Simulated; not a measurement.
# Yb2Al6Cu: properties of a relaxed candidate, part 2 of 4

Aim: for this structure of Yb2Al6Cu, see whether it has a gap, which orbitals make up the states near it and how charge is shared, tighten the relaxation, compute its phonons and repeat the electronic structure at other levels of theory.

DFT PBE, scalar-relativistic, plane waves, PAW. The steps go on from the part before.

## (3) Tight relaxation for the response runs, on the response runs' mesh and smearing

input.yaml reads:

```yaml
crystal:
  lattice:
    - [0.0, 4.3844695712, 4.3844695712]
    - [4.3844695712, 0.0, 4.3844695712]
    - [4.3844695712, 4.3844695712, 0.0]
  atoms:
    - { symbol: Yb, position: [0.25, 0.25, 0.25] }
    - { symbol: Yb, position: [0.75, 0.75, 0.75] }
    - { symbol: Al, position: [0.7780745872, 0.2219254128, 0.7780745872] }
    - { symbol: Al, position: [0.7780745872, 0.2219254128, 0.2219254128] }
    - { symbol: Al, position: [0.7780745872, 0.7780745872, 0.2219254128] }
    - { symbol: Al, position: [0.2219254128, 0.7780745872, 0.2219254128] }
    - { symbol: Al, position: [0.2219254128, 0.2219254128, 0.7780745872] }
    - { symbol: Al, position: [0.2219254128, 0.7780745872, 0.7780745872] }
    - { symbol: Cu, position: [0.5, 0.5, 0.5] }
basis:
  ecutwfc: 420
kpoints:
  mp_grid: { grid: [8, 8, 8] }
hamiltonian:
  xc: pbe
scf:
  occupations: { method: fermi_dirac, width: 0.15 }
output:
  forces: true
  stress: true
  eigenvalues: true
relax:
  adjacent_minimum: "off"
  f_tol: 0.001
  max_steps: 60
  cell: { stress_tol: 0.01 }
```

On the command line:

```bash
$ dft run input.yaml --threads 1 --pin off --max-ram 2048MiB --backend cpu --events-out ev --progress --plain --runs-dir out
```

The program printed:

```text
Warning: RAYON_NUM_THREADS=1 ignored (pool sized by the plan → 1); use --threads N
band count auto-derived: 53 (N_el = 85.0; filled up to band 43; 52 by the electrons, moments and atoms)
Engine: dft, aarch64-unknown-linux-gnu
Pseudopotentials: kind: paw
Pseudopotential: Yb, paw, valence charge 24, recommended cutoff 420 eV (normal), Yb.paw
Pseudopotential: Al, paw, valence charge 3, recommended cutoff 420 eV (normal), Al.paw
Pseudopotential: Cu, paw, valence charge 19, recommended cutoff 420 eV (normal), Cu.paw
Functional definition: PBE
  parameter kappa = 0.804
  parameter beta = 0.06672455060314922
  exchange = pbe_x(kappa = kappa, mu = beta*pi^2/3)
  correlation = pbe_c(beta = beta)
Crystal: 9 atoms, lattice volume = 168.570 Å³
Basis set: ecut = 420 eV, 3287 PW (Γ), exchange–correlation on 90×90×90 points (8 copies of the dense FFT grid, shifted against one another)
Bands: 53, of which v1, the nominal top of the filled ones, is band 43 counted from 1 (42 counted from 0)
Symmetry: 48 space group operations
Space group: Fm-3m (ITA 225), of the structure as read, at distance tolerance 5.5e-5 Å
k-points: 29 of 512
Non-local potential: Yb, projectors of the file, l = 0: 3, l = 1: 2, l = 2: 2, l = 3: 3
Non-local potential: Al, projectors of the file, l = 0: 2, l = 1: 2, l = 2: 1
Non-local potential: Cu, projectors of the file, l = 0: 3, l = 1: 2, l = 2: 3, l = 3: 1
PAW form: soft (Blöchl's): semilocal exchange-correlation on the pseudo side does not see the compensation charge
PAW one-centre angular grid: Yb, 590 points (default); XC on 64 Gauss nodes
PAW one-centre angular grid: Al, 110 points (default); XC on 64 Gauss nodes
PAW one-centre angular grid: Cu, 590 points (default); XC on 64 Gauss nodes
Initial density: superposition of atomic densities (neutral atoms: chi_scale 0, normalization atom), corrected by the library's trained network
Initial wavefunctions: pseudopotential atomic-orbital guess
Functional: x = pbe(κ = 0.804, μ = 0.2195149727645171), c = pbe(β = 0.06672455060314922)
SCF iter   1: F=—  HF=-37443.320264 eV  |F-HF|=—  |Δ(HF+E_count)|=         —  Δρ=4.40e-3  dr2=3.09e-2  ethr=1.77e-3  ⟨swp⟩=8.3  Hψ=7197  notcnv=0
preconditioner: auto → Kerker (q_TF=auto, 2.434 Å⁻¹)  [metal: Δε(μ)=0.028 eV  Ē_g=8.402 eV  σ=0.150 eV  W_gap=0.05  n_scr=50 (ndim 8)  ℏωp=24.4 eV  f_vac=0.000  D(μ)=5.20/eV (n_scr^D=26)]
SCF iter   2: F=—  HF=-37443.316780 eV  |F-HF|=—  |Δ(HF+E_count)|=   3.48e-3  Δρ=1.71e-3  dr2=6.32e-3  ethr=3.63e-5  ⟨swp⟩=2.0  Hψ=2812  notcnv=0
SCF iter   3: F=—  HF=-37443.315941 eV  |F-HF|=—  |Δ(HF+E_count)|=   8.39e-4  Δρ=1.10e-3  dr2=2.15e-3  ethr=7.44e-6  ⟨swp⟩=2.0  Hψ=1883  notcnv=0
SCF iter   4: F=—  HF=-37443.315574 eV  |F-HF|=—  |Δ(HF+E_count)|=   3.67e-4  Δρ=2.31e-4  dr2=9.21e-5  ethr=2.53e-6  ⟨swp⟩=2.0  Hψ=2121  notcnv=0
SCF iter   5: F=—  HF=-37443.315628 eV  |F-HF|=—  |Δ(HF+E_count)|=   5.37e-5  Δρ=1.08e-4  dr2=1.99e-5  ethr=1.08e-7  ⟨swp⟩=2.1  Hψ=2638  notcnv=0
SCF iter   6: F=—  HF=-37443.315625 eV  |F-HF|=—  |Δ(HF+E_count)|=   3.04e-6  Δρ=1.48e-5  dr2=3.89e-7  ethr=2.34e-8  ⟨swp⟩=2.1  Hψ=2677  notcnv=0
SCF iter   7: F=—  HF=-37443.315625 eV  |F-HF|=—  |Δ(HF+E_count)|=   1.57e-7  Δρ=2.08e-5  dr2=5.40e-7  ethr=1.18e-10  ⟨swp⟩=9.9  Hψ=9583  notcnv=0
SCF iter   8: F=-37443.315625 eV  HF=-37443.315625 eV  |F-HF|=8.66e-9  |Δ(HF+E_count)|=   1.07e-7  Δρ=2.77e-6  dr2=1.31e-8  ethr=1.18e-10  ⟨swp⟩=4.0  Hψ=7591  notcnv=0
SCF 1 converged in 8 iterations: F = -37443.315625 eV  dr2 = 1.31e-8
relax step   1: F+E_penalty+E_count = -37443.31562497 eV  Δ(F+E_penalty+E_count) = +0.000e0 eV  max|allowed force component| = 9.889e-3 eV/Å  Δτ_max = 0.0000 Å  P = +0.135 GPa  Ω = 168.570 Å³  (8 SCF iters, dr2 threshold 1.00e-7 eV, accepted)
Crystal: 9 atoms, lattice volume = 168.882 Å³
Initial density: handed on by an earlier stage of this run
Initial wavefunctions: those handed on with the density
iter 1 solved again at ethr=6.93e-7 eV; its pass at ethr=3.10e-3 eV (dr2=5.89e-4 eV) is discarded
SCF iter   1: F=—  HF=-37443.315699 eV  |F-HF|=—  |Δ(HF+E_count)|=         —  Δρ=6.57e-4  dr2=6.20e-4  ethr=6.93e-7  ⟨swp⟩=2.0  Hψ=6067  notcnv=0
preconditioner: auto → Kerker (q_TF=auto, 2.433 Å⁻¹)  [metal: Δε(μ)=0.037 eV  Ē_g=8.409 eV  σ=0.150 eV  W_gap=0.06  n_scr=50 (ndim 8)  ℏωp=24.4 eV  f_vac=0.000  D(μ)=4.97/eV (n_scr^D=26)]
SCF iter   2: F=—  HF=-37443.315646 eV  |F-HF|=—  |Δ(HF+E_count)|=   5.31e-5  Δρ=2.32e-4  dr2=8.35e-5  ethr=6.93e-7  ⟨swp⟩=2.0  Hψ=1684  notcnv=0
SCF iter   3: F=—  HF=-37443.315612 eV  |F-HF|=—  |Δ(HF+E_count)|=   3.44e-5  Δρ=9.98e-5  dr2=1.94e-5  ethr=9.82e-8  ⟨swp⟩=2.0  Hψ=2177  notcnv=0
SCF iter   4: F=—  HF=-37443.315675 eV  |F-HF|=—  |Δ(HF+E_count)|=   6.31e-5  Δρ=1.92e-5  dr2=7.39e-7  ethr=2.28e-8  ⟨swp⟩=2.0  Hψ=1732  notcnv=0
SCF iter   5: F=—  HF=-37443.315675 eV  |F-HF|=—  |Δ(HF+E_count)|=   1.75e-7  Δρ=4.65e-6  dr2=4.21e-8  ethr=8.69e-10  ⟨swp⟩=2.0  Hψ=2804  notcnv=0
SCF iter   6: F=-37443.315675 eV  HF=-37443.315675 eV  |F-HF|=6.54e-8  |Δ(HF+E_count)|=   3.93e-8  Δρ=3.44e-6  dr2=3.33e-8  ethr=4.95e-11  ⟨swp⟩=6.0  Hψ=7120  notcnv=0
SCF 2 converged in 6 iterations: F = -37443.315675 eV  dr2 = 3.33e-8
relax step   2: F+E_penalty+E_count = -37443.31567489 eV  Δ(F+E_penalty+E_count) = -4.992e-5 eV  max|allowed force component| = 7.664e-3 eV/Å  Δτ_max = 0.0004 Å  P = +0.008 GPa  Ω = 168.882 Å³  energy of the carried Pulay correction = -1.091e-4 eV  (6 SCF iters, dr2 threshold 4.55e-8 eV, accepted)
Crystal: 9 atoms, lattice volume = 168.914 Å³
iter 1 solved again at ethr=1.10e-8 eV; its pass at ethr=3.10e-3 eV (dr2=9.32e-6 eV) is discarded
SCF iter   1: F=—  HF=-37443.315629 eV  |F-HF|=—  |Δ(HF+E_count)|=         —  Δρ=6.33e-5  dr2=1.06e-5  ethr=1.10e-8  ⟨swp⟩=2.0  Hψ=6207  notcnv=0
preconditioner: auto → Kerker (q_TF=auto, 2.433 Å⁻¹)  [metal: Δε(μ)=0.039 eV  Ē_g=8.405 eV  σ=0.150 eV  W_gap=0.06  n_scr=50 (ndim 8)  ℏωp=24.4 eV  f_vac=0.000  D(μ)=5.00/eV (n_scr^D=26)]
SCF iter   2: F=—  HF=-37443.315607 eV  |F-HF|=—  |Δ(HF+E_count)|=   2.22e-5  Δρ=2.44e-5  dr2=4.08e-6  ethr=1.10e-8  ⟨swp⟩=2.0  Hψ=1709  notcnv=0
SCF iter   3: F=—  HF=-37443.315680 eV  |F-HF|=—  |Δ(HF+E_count)|=   7.26e-5  Δρ=2.07e-5  dr2=9.83e-7  ethr=4.80e-9  ⟨swp⟩=2.1  Hψ=2457  notcnv=0
SCF iter   4: F=—  HF=-37443.315679 eV  |F-HF|=—  |Δ(HF+E_count)|=   2.58e-7  Δρ=7.61e-6  dr2=9.07e-8  ethr=1.16e-9  ⟨swp⟩=2.0  Hψ=2711  notcnv=0
SCF iter   5: F=—  HF=-37443.315679 eV  |F-HF|=—  |Δ(HF+E_count)|=   1.31e-8  Δρ=1.73e-6  dr2=8.38e-9  ethr=1.07e-10  ⟨swp⟩=2.0  Hψ=2191  notcnv=0
SCF iter   6: F=-37443.315679 eV  HF=-37443.315679 eV  |F-HF|=7.06e-10  |Δ(HF+E_count)|=  9.97e-10  Δρ=4.51e-7  dr2=3.35e-10  ethr=4.32e-12  ⟨swp⟩=5.6  Hψ=6698  notcnv=0
SCF 3 converged in 6 iterations: F = -37443.315679 eV  dr2 = 3.35e-10
relax step   3: F+E_penalty+E_count = -37443.31567923 eV  Δ(F+E_penalty+E_count) = -4.349e-6 eV  max|allowed force component| = 1.335e-3 eV/Å  Δτ_max = 0.0006 Å  P = -0.001 GPa  Ω = 168.914 Å³  energy of the carried Pulay correction = -1.204e-4 eV  (6 SCF iters, dr2 threshold 3.67e-9 eV, accepted)
Crystal: 9 atoms, lattice volume = 168.913 Å³
iter 1 solved again at ethr=7.04e-10 eV; its pass at ethr=3.10e-3 eV (dr2=5.99e-7 eV) is discarded
SCF iter   1: F=—  HF=-37443.315697 eV  |F-HF|=—  |Δ(HF+E_count)|=         —  Δρ=1.14e-5  dr2=6.30e-7  ethr=7.04e-10  ⟨swp⟩=1.9  Hψ=5711  notcnv=0
preconditioner: auto → Kerker (q_TF=auto, 2.433 Å⁻¹)  [metal: Δε(μ)=0.039 eV  Ē_g=8.404 eV  σ=0.150 eV  W_gap=0.06  n_scr=50 (ndim 8)  ℏωp=24.4 eV  f_vac=0.000  D(μ)=5.00/eV (n_scr^D=26)]
SCF iter   2: F=—  HF=-37443.315680 eV  |F-HF|=—  |Δ(HF+E_count)|=   1.71e-5  Δρ=7.58e-6  dr2=3.12e-7  ethr=7.04e-10  ⟨swp⟩=1.0  Hψ=1537  notcnv=0
SCF iter   3: F=—  HF=-37443.315680 eV  |F-HF|=—  |Δ(HF+E_count)|=   6.07e-8  Δρ=2.67e-6  dr2=1.30e-8  ethr=3.67e-10  ⟨swp⟩=2.0  Hψ=2327  notcnv=0
SCF iter   4: F=—  HF=-37443.315680 eV  |F-HF|=—  |Δ(HF+E_count)|=   1.26e-9  Δρ=1.17e-6  dr2=1.86e-9  ethr=1.52e-11  ⟨swp⟩=2.0  Hψ=2595  notcnv=0
SCF iter   5: F=—  HF=-37443.315680 eV  |F-HF|=—  |Δ(HF+E_count)|=  2.84e-10  Δρ=4.07e-7  dr2=3.97e-10  ethr=2.19e-12  ⟨swp⟩=2.0  Hψ=2288  notcnv=0
SCF iter   6: F=-37443.315680 eV  HF=-37443.315680 eV  |F-HF|=2.18e-11  |Δ(HF+E_count)|=  8.00e-11  Δρ=8.03e-8  dr2=1.77e-11  ethr=1.00e-12  ⟨swp⟩=5.7  Hψ=6720  notcnv=0
SCF 4 converged in 6 iterations: F = -37443.315680 eV  dr2 = 1.77e-11
relax step   4: F+E_penalty+E_count = -37443.31567999 eV  Δ(F+E_penalty+E_count) = -7.564e-7 eV  max|allowed force component| = 1.328e-6 eV/Å  Δτ_max = 0.0001 Å  P = -0.000 GPa  Ω = 168.913 Å³  energy of the carried Pulay correction = -1.201e-4 eV  (6 SCF iters, dr2 threshold 1.11e-10 eV, accepted)
Initial wavefunctions: pseudopotential atomic-orbital guess (no wavefunctions were taken with the density)
iter 1 solved again at ethr=3.09e-8 eV; its pass at ethr=3.10e-3 eV (dr2=2.62e-5 eV) is discarded
SCF iter   1: F=—  HF=-37443.315663 eV  |F-HF|=—  |Δ(HF+E_count)|=         —  Δρ=8.39e-5  dr2=2.51e-7  ethr=3.09e-8  ⟨swp⟩=4.1  Hψ=12901  notcnv=0
SCF iter   2: F=—  HF=-37443.315750 eV  |F-HF|=—  |Δ(HF+E_count)|=   8.66e-5  Δρ=4.25e-5  dr2=6.41e-8  ethr=2.95e-10  ⟨swp⟩=2.1  Hψ=2621  notcnv=0
SCF iter   3: F=—  HF=-37443.315761 eV  |F-HF|=—  |Δ(HF+E_count)|=   1.13e-5  Δρ=2.21e-6  dr2=2.81e-9  ethr=7.54e-11  ⟨swp⟩=1.1  Hψ=1546  notcnv=0
SCF iter   4: F=—  HF=-37443.315761 eV  |F-HF|=—  |Δ(HF+E_count)|=   1.96e-8  Δρ=4.59e-7  dr2=3.50e-10  ethr=3.31e-12  ⟨swp⟩=2.1  Hψ=2755  notcnv=0
SCF iter   5: F=—  HF=-37443.315761 eV  |F-HF|=—  |Δ(HF+E_count)|=  1.31e-10  Δρ=2.47e-7  dr2=1.31e-10  ethr=1.00e-12  ⟨swp⟩=1.1  Hψ=1542  notcnv=0
SCF iter   6: F=—  HF=-37443.315761 eV  |F-HF|=—  |Δ(HF+E_count)|=    0.00e0  Δρ=1.47e-7  dr2=4.97e-11  ethr=1.00e-12  ⟨swp⟩=1.0  Hψ=1537  notcnv=0
SCF iter   7: F=—  HF=-37443.315761 eV  |F-HF|=—  |Δ(HF+E_count)|=  7.28e-12  Δρ=6.00e-8  dr2=3.64e-12  ethr=1.00e-12  ⟨swp⟩=1.0  Hψ=1537  notcnv=0
SCF iter   8: F=-37443.315761 eV  HF=-37443.315761 eV  |F-HF|=0.00e0  |Δ(HF+E_count)|=  7.28e-12  Δρ=4.28e-8  dr2=3.36e-12  ethr=1.00e-12  ⟨swp⟩=7.3  Hψ=8323  notcnv=0
SCF 5 converged in 8 iterations: F = -37443.315761 eV  dr2 = 3.36e-12
relax step   5: F+E_penalty+E_count = -37443.31576114 eV  Δ(F+E_penalty+E_count) = -8.115e-5 eV  max|allowed force component| = 5.753e-6 eV/Å  Δτ_max = 0.0000 Å  P = +0.001 GPa  Ω = 168.913 Å³  stress off target by 1.01e-3 GPa  SCF on the basis re-selected at this cell (its energy is not comparable with the rows above)  (8 SCF iters)
basis re-selected at this cell: Δ(F+E_penalty+E_count) = -8.115e-5 eV, ΔP = +0.001 GPa vs the last step (what re-selecting the basis moved, of the pressure what is left beyond the Pulay correction that the steps carried, after the strain that the cell walked since its last selection, with what the two solves' SCF thresholds leave and, on support functions, any second-order correction that the steps lacked; it is no measure of the basis error at this ecutwfc). This SCF's stress stands 1.01e-3 GPa from its target on what of the cell is left free (relax.cell.stress_tol is 1.00e-2 GPa) and its largest allowed force component is 5.75e-6 eV/Å (relax.f_tol is 1.00e-3 eV/Å): within both
SCF converged after 8 iterations
Free energy (F): -37443.315761 eV
Harris-Foulkes:  -37443.315761 eV  (|F-HF|=0.00e0)
Internal energy: -37442.848123 eV  (E = F + TS)
E sigma→0 (E₀):  -37443.081942 eV
Entropy (-TS):   -0.467639 eV (-51.960 meV/atom)
Fermi energy:    10.246793 eV
--- Per-component energies (eV) ---
  E_band       = -425.782358
  E_kinetic    = 1158.236460
  E_local      = -19774.977777  (includes V_loc(G=0)·N_el)
  E_nonlocal   = 1518.831402
  E_hartree    = 8792.024040
  E_xc         = -661.222008
  E_vxc        = -704.813289  (∫ρ·V_xc dr)
  E_paw        = -19155.067645  (= ΣΔE_a)
  E_vpaw       = -207.107648  (= ΣTr[D̂ρ^β])
  E_aug_tail   = 0.000264  (compensation charges beyond the density's cutoff)
  E_ewald      = -9320.672860
  E_smearing   = -0.467639  (= −TS)
  E_closure    = -0.000000  (closes the sum)
  Σ components = -37443.315761   (vs F -37443.315761, Δ=0.00e0)
--- Forces (eV/Å), atoms counted from 1 ---
  atom   1  Yb    -0.00000000    -0.00000000     0.00000000
  atom   2  Yb     0.00000000     0.00000000    -0.00000000
  atom   3  Al     0.00000000    -0.00000575     0.00000000
  atom   4  Al     0.00000575    -0.00000000    -0.00000000
  atom   5  Al     0.00000000     0.00000000    -0.00000575
  atom   6  Al    -0.00000000     0.00000575    -0.00000000
  atom   7  Al    -0.00000000    -0.00000000     0.00000575
  atom   8  Al    -0.00000575     0.00000000    -0.00000000
  atom   9  Cu     0.00000000    -0.00000000     0.00000000
  max |Σ_I F_I| component: 6.87e-18 eV/Å
--- Stress (GPa, compression-positive) ---
        0.001014      -0.000000       0.000000
       -0.000000       0.001014      -0.000000
        0.000000      -0.000000       0.001014
  P = ⅓ Tr σ = 0.0010 GPa (0.010 kbar)
--- Band table (eV; the first three rows and the last of 29) ---
  k-point 0: bands = ["-103.6511", "-61.0046", "-61.0046", "-61.0046", "-41.2391", "-41.2377", "-13.5698", "-13.5698", "-13.5698", "-13.5386", "-13.5386", "-13.5386", "0.6503", "5.0432", "5.2056", "5.2056", "5.2056", "5.5663", "5.5663", "6.0097", "6.0097", "6.0097", "8.2680", "8.2680", "8.2680", "8.2978", "8.2978", "8.2978", "8.3096", "8.3096", "9.5115", "9.5115", "9.5115", "9.5638", "9.5638", "9.5638", "9.5656", "9.5833", "9.5833", "9.5833", "9.5927", "9.6821", "9.6821", "9.6821", "10.5653", "10.9839", "12.9247", "12.9247", "12.9247", "14.5963", "14.5963", "14.5963", "15.0625"]
  k-point 1: bands = ["-103.6511", "-61.0046", "-61.0046", "-61.0046", "-41.2390", "-41.2377", "-13.5689", "-13.5687", "-13.5687", "-13.5402", "-13.5399", "-13.5399", "0.7444", "4.3410", "5.1704", "5.1704", "5.6377", "5.6377", "5.8000", "6.0270", "6.0270", "6.0780", "7.6409", "7.6409", "7.8675", "8.2442", "8.3509", "8.3509", "8.9978", "8.9978", "9.5113", "9.5113", "9.5138", "9.5621", "9.5645", "9.5645", "9.5659", "9.5826", "9.5826", "9.5867", "9.5960", "9.6478", "9.7319", "9.7319", "11.0346", "11.3795", "12.5263", "12.5263", "13.1172", "14.4546", "14.4546", "14.6669", "15.0164"]
  k-point 2: bands = ["-103.6511", "-61.0046", "-61.0046", "-61.0046", "-41.2389", "-41.2379", "-13.5664", "-13.5655", "-13.5655", "-13.5445", "-13.5435", "-13.5435", "1.0173", "3.5924", "5.1126", "5.1126", "5.7980", "5.7980", "5.8490", "6.0727", "6.0727", "6.4940", "7.1055", "7.1055", "7.2330", "8.4248", "8.5128", "8.5128", "9.4410", "9.4410", "9.5094", "9.5094", "9.5202", "9.5574", "9.5634", "9.5634", "9.5634", "9.5862", "9.5862", "9.5910", "9.6054", "9.6332", "10.0773", "10.0773", "11.8110", "11.8371", "11.8371", "12.1962", "13.6423", "14.4828", "14.4828", "14.5683", "14.7559"]
  k-point 28: bands = ["-103.6511", "-61.0046", "-61.0046", "-61.0046", "-41.2384", "-41.2384", "-13.5792", "-13.5785", "-13.5554", "-13.5554", "-13.5332", "-13.5330", "2.1067", "3.1296", "3.8600", "3.8600", "5.3765", "5.7947", "6.0839", "6.0839", "6.1326", "6.5190", "6.6946", "8.0659", "8.0659", "8.9959", "8.9959", "9.4091", "9.4837", "9.4847", "9.5108", "9.5108", "9.5504", "9.5518", "9.5565", "9.5698", "9.5698", "9.5794", "9.5857", "9.6152", "9.6152", "10.0236", "10.8375", "11.3089", "11.3089", "11.4467", "11.6822", "12.7018", "12.7351", "12.7351", "13.4361", "14.0208", "14.0208"]
--- Relaxed structure (4 steps of the walk, 4 accepted, 1 SCFs on fresh bases) ---
  F+E_penalty+E_count = -37443.31576114 eV   max|allowed force component| = 5.753e-6 eV/Å   (the final SCF, on the basis selected at the relaxed cell)
  cell:  # Å, volume = 168.9129 Å³
    - [-2.8661467685037693e-35, 4.387437506022251, 4.387437506022251]
    - [4.387437506022251, -7.006136545231436e-35, 4.387437506022251]
    - [4.387437506022251, 4.387437506022251, 5.413832784951564e-35]
  atoms:
    - { symbol: Yb, position: [0.25, 0.25, 0.25] }
    - { symbol: Yb, position: [0.7500000000000001, 0.7500000000000001, 0.7500000000000001] }
    - { symbol: Al, position: [0.778195162195296, 0.22180483780470395, 0.778195162195296] }
    - { symbol: Al, position: [0.778195162195296, 0.221804837804704, 0.22180483780470395] }
    - { symbol: Al, position: [0.778195162195296, 0.778195162195296, 0.22180483780470395] }
    - { symbol: Al, position: [0.221804837804704, 0.778195162195296, 0.22180483780470395] }
    - { symbol: Al, position: [0.221804837804704, 0.221804837804704, 0.778195162195296] }
    - { symbol: Al, position: [0.22180483780470395, 0.778195162195296, 0.778195162195296] }
    - { symbol: Cu, position: [0.5, 0.5, 0.5] }
```

Run time: 86 s. Hardware: 1 thread of Arm Neoverse V1, shared host; peak memory 0.57 GiB.

Step by step:

| step | energy from step 1 (eV/cell) | largest force component (eV/Å) | pressure (GPa) | volume (Å³) |
| --- | --- | --- | --- | --- |
| 1 | 0.0000 | 0.0099 | 0.13 | 168.57 |
| 2 | 0.0000 | 0.0077 | 0.01 | 168.88 |
| 3 | -0.0001 | 0.0013 | 0.00 | 168.91 |
| 4 | -0.0001 | 0.0000 | 0.00 | 168.91 |
| 5 | -0.0001 | 0.0000 | 0.00 | 168.91 |

Step 1 is the start. Step 5 repeats the geometry before it on a plane-wave basis chosen anew for that cell, so its energy need not be comparable with the rows above.

Lengths and angles in the start's conventional setting:

|  | before | after | change |
| --- | --- | --- | --- |
| a (Å) | 8.769 | 8.775 | +0.1 % |
| b (Å) | 8.769 | 8.775 | +0.1 % |
| c (Å) | 8.769 | 8.775 | +0.1 % |
| volume (Å³/atom) | 18.73 | 18.77 | +0.2 % |
| shortest distance (Å) | 2.438 | 2.441 | +0.1 % |
| space group (0.01 Å) | Fm-3m | Fm-3m | same |

Forces and stress were held to the start's 48 operations: a distortion of lower symmetry was not tested.

(Continued in part 3 of 4.)
